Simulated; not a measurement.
# ScF5: from a guess to a relaxed structure, part 2 of 2

Where does this trial cell of ScF5 go when cell and atoms are let free?

DFT PBE, scalar-relativistic, plane waves, PAW. Earlier steps stand in the parts before.

## Step 5: Another rough relaxation

The end of the coarse run is made exact in the group found at a tolerance of 0.06 Å and reduced to its primitive cell.

The input, input.yaml:

```yaml
crystal:
  lattice:
    - [0.0, 3.0950448909, 3.0950448909]
    - [3.0950448909, 0.0, 3.0950448909]
    - [3.0950448909, 3.0950448909, 0.0]
  atoms:
    - { symbol: Sc, position: [0.5, 0.5, 0.5] }
    - { symbol: F, position: [0.1260843715, 0.1260843715, 0.6217468855], spin: 0.55 }
    - { symbol: F, position: [0.1260843715, 0.6217468855, 0.1260843715], spin: 0.55 }
    - { symbol: F, position: [0.1260843715, 0.1260843715, 0.1260843715], spin: 0.55 }
    - { symbol: F, position: [0.6217468855, 0.1260843715, 0.1260843715], spin: 0.55 }
    - { symbol: F, position: [0.75, 0.75, 0.75] }
basis:
  ecutwfc: 420
kpoints:
  mp_grid: { grid: [6, 6, 6] }
hamiltonian:
  xc: pbe
scf:
  occupations: { method: gaussian, width: 0.1 }
  lower_state_search: "off"
output:
  forces: true
  stress: true
  eigenvalues: true
  populations: true
magnetization:
  spin_polarized: true
relax:
  adjacent_minimum: "off"
  f_tol: 0.04
  max_steps: 70
  cell: { stress_tol: 0.4 }
```

On the command line:

```bash
dft run input.yaml --threads 1 --pin off --max-ram 2560MiB --backend cpu --events-out ev --progress --plain --runs-dir out
```

Log, cut to the lines that bear on the results:

```text
[...]
relax step   2: F+E_penalty+E_count = -6173.89451256 eV  Δ(F+E_penalty+E_count) = +4.056e-10 eV  max|allowed force component| = 8.758e-3 eV/Å  Δτ_max = 0.0000 Å  P = -0.053 GPa  Ω = 59.297 Å³  stress off target by 5.28e-2 GPa  SCF on the basis re-selected at this cell (its energy is not [...]
SCF converged after 2 iterations
Magnetization: 2.0000 μB (24.0000 up, 22.0000 down)
Absolute magnetization: 2.1347 μB (∫|ρ↑−ρ↓|, with the PAW one-centre terms)
Spin contamination: 0.0067 ħ² per cell (⟨S²⟩ above its minimum at these occupations)
Per-site moments (μB) at R_I (Å): [(-0.027181477555660454, 1.0577644104282073), (0.5040878771758064, 0.8949359999196096), (0.5040878771758066, 0.8949359999196094), (0.5040878771758067, 0.8949359999196096), (0.5040878771758066, 0.8949359999196094), (0.02847364600895338, 1.05943407152095)]
[...]
  cell:  # Å, volume = 59.2967 Å³
    - [0.0, 3.0950448909, 3.0950448909]
    - [3.0950448909, 0.0, 3.0950448909]
    - [3.0950448909, 3.0950448909, 0.0]
  atoms:
    - { symbol: Sc, position: [0.49999999999999994, 0.49999999999999994, 0.49999999999999994] }
    - { symbol: F, position: [0.1260843715, 0.1260843715, 0.6217468855] }
    - { symbol: F, position: [0.1260843715, 0.6217468855, 0.12608437150000001] }
    - { symbol: F, position: [0.1260843715, 0.1260843715, 0.1260843715] }
    - { symbol: F, position: [0.6217468855, 0.1260843715, 0.12608437150000001] }
    - { symbol: F, position: [0.7499999999999999, 0.7499999999999999, 0.7499999999999999] }
--- Löwdin populations: 6 sites ---
  site symbol       q [e]    m [muB]
     0     Sc      9.3744    -0.0571
     1      F      7.2518     0.5088
     2      F      7.2518     0.5088
     3      F      7.2518     0.5088
     4      F      7.2518     0.5088
     5      F      7.5205     0.0313
  spilling = 0.002125 (of n_electrons = 46.000000)
```

Wall time 14 s (1 thread of Intel Xeon at 2.70GHz, shared host); peak memory 0.39 GiB.

Site by site:

```csv
atom,moment in the atom's sphere (μB),Löwdin electrons
Sc1,-0.03,9.37
F2,0.50,7.25
F3,0.50,7.25
F4,0.50,7.25
F5,0.50,7.25
F6,0.03,7.52
```

## Step 6: Relaxation on the finer mesh

The end of the coarse run is made exact in the group found at a tolerance of 0.06 Å and reduced to its primitive cell.

The input, input.yaml:

```yaml
crystal:
  lattice:
    - [0.0, 3.0950448909, 3.0950448909]
    - [3.0950448909, 0.0, 3.0950448909]
    - [3.0950448909, 3.0950448909, 0.0]
  atoms:
    - { symbol: Sc, position: [0.5, 0.5, 0.5] }
    - { symbol: F, position: [0.8739156285, 0.8739156285, 0.8739156285], spin: 0.55 }
    - { symbol: F, position: [0.3782531145, 0.8739156285, 0.8739156285], spin: 0.55 }
    - { symbol: F, position: [0.8739156285, 0.3782531145, 0.8739156285], spin: 0.55 }
    - { symbol: F, position: [0.8739156285, 0.8739156285, 0.3782531145], spin: 0.55 }
    - { symbol: F, position: [0.25, 0.25, 0.25] }
basis:
  ecutwfc: 420
kpoints:
  mp_grid: { grid: [10, 10, 10] }
hamiltonian:
  xc: pbe
scf:
  occupations: { method: gaussian, width: 0.1 }
output:
  forces: true
  stress: true
  eigenvalues: true
  populations: true
magnetization:
  spin_polarized: true
relax:
  adjacent_minimum: "off"
  f_tol: 0.01
  max_steps: 80
  cell: { stress_tol: 0.05 }
```

On the command line:

```bash
dft run input.yaml --threads 1 --pin off --max-ram 2560MiB --backend cpu --events-out ev --progress --plain --runs-dir out
```

Log, cut to the lines that bear on the results:

```text
Warning: RAYON_NUM_THREADS=1 ignored (pool sized by the plan → 1); use --threads N
[...]
[... 4 set-up lines as earlier in the session ...]
[...]
Crystal: 6 atoms, lattice volume = 59.297 Å³
Basis set: ecut = 420 eV, 1139 PW (Γ), exchange–correlation on 60×60×60 points (8 copies of the dense FFT grid, shifted against one another)
Bands: 31, of which v1, the nominal top of the filled ones, is band 23 counted from 1 (22 counted from 0)
[... 1 set-up line as earlier in the session ...]
Space group: F-43m (ITA 216), of the structure as read, at distance tolerance 3.9e-5 Å
Magnetic group: BNS 216.74 (UNI 1576), of the structure as read, at distance tolerance 3.9e-5 Å
k-points: 47 of 1000 (time reversal used)
[...]
  cell:  # Å, volume = 59.2967 Å³
    - [0.0, 3.0950448909, 3.0950448909]
    - [3.0950448909, 0.0, 3.0950448909]
    - [3.0950448909, 3.0950448909, 0.0]
  atoms:
    - { symbol: Sc, position: [0.49999999999999994, 0.49999999999999994, 0.49999999999999994] }
    - { symbol: F, position: [0.8739156285, 0.8739156285, 0.8739156285] }
    - { symbol: F, position: [0.3782531144999999, 0.8739156285, 0.8739156285] }
    - { symbol: F, position: [0.8739156285, 0.3782531144999999, 0.8739156285] }
    - { symbol: F, position: [0.8739156285, 0.8739156285, 0.3782531144999999] }
    - { symbol: F, position: [0.24999999999999997, 0.24999999999999997, 0.24999999999999997] }
--- Löwdin populations: 6 sites ---
  site symbol       q [e]    m [muB]
     0     Sc      9.3745    -0.0575
     1      F      7.2519     0.5087
     2      F      7.2519     0.5087
     3      F      7.2519     0.5087
     4      F      7.2519     0.5087
     5      F      7.5201     0.0323
  spilling = 0.002125 (of n_electrons = 46.000000)
```

Run time: 62 s. Hardware: 1 thread of Intel Xeon at 2.70GHz, shared host; peak memory 0.5 GiB.

The steps of the relaxation:

| step | E - E(step 1) (eV/cell) | largest force component (eV/Å) | pressure (GPa) | volume (Å³) |
| --- | --- | --- | --- | --- |
| 1 | 0.0000 | 0.0075 | -0.04 | 59.30 |
| 2 | 0.0000 | 0.0075 | -0.04 | 59.30 |

Step 1 is the start. Step 2 repeats the geometry before it on a plane-wave basis chosen anew for that cell, so its energy need not be comparable with the rows above.

Lengths and angles in the start's conventional setting:

|  | before | after | change |
| --- | --- | --- | --- |
| a (Å) | 6.190 | 6.190 | 0.0 % |
| b (Å) | 6.190 | 6.190 | 0.0 % |
| c (Å) | 6.190 | 6.190 | 0.0 % |
| volume (Å³/atom) | 9.88 | 9.88 | 0.0 % |
| shortest distance (Å) | 2.170 | 2.170 | 0.0 % |
| space group (0.01 Å) | F-43m | F-43m | same |

Forces and stress were held to the start's 24 operations: a distortion of lower symmetry was not tested.

By site:

```csv
atom,moment in the atom's sphere (μB),Löwdin electrons
Sc1,-0.03,9.37
F2,0.50,7.25
F3,0.50,7.25
F4,0.50,7.25
F5,0.50,7.25
F6,0.03,7.52
```

## Step 7: Results

The summary covers parts 1 to 2. Changes of volume or cell count from the first structure of part 1.

| quantity | value |
| --- | --- |
| symmetry at the end (tolerance 0.05 Å) | space group F-43m (No. 216) |
| conventional cell | a = 6.190 Å, b = 6.190 Å, c = 6.190 Å, α = 90.00°, β = 90.00°, γ = 90.00° |
| volume | 9.88 Å³/atom |
| energy over the elements (uncorrected; H, N, O, F and Cl as molecules) | -1.69 eV/atom |
| gap on the mesh | none (metal) |
| total moment | 2.00 μB/cell |

In words: The space group F-43m (No. 216) is kept, and the volume per atom shrinks by 24.4 % from the first guess. A negative formation energy is needed for stability but isn't enough; other structures and compounds were not set against it here. No finished test with a distortion of lower symmetry is shown, so the end may be a saddle point. Other magnetic orders were not searched.
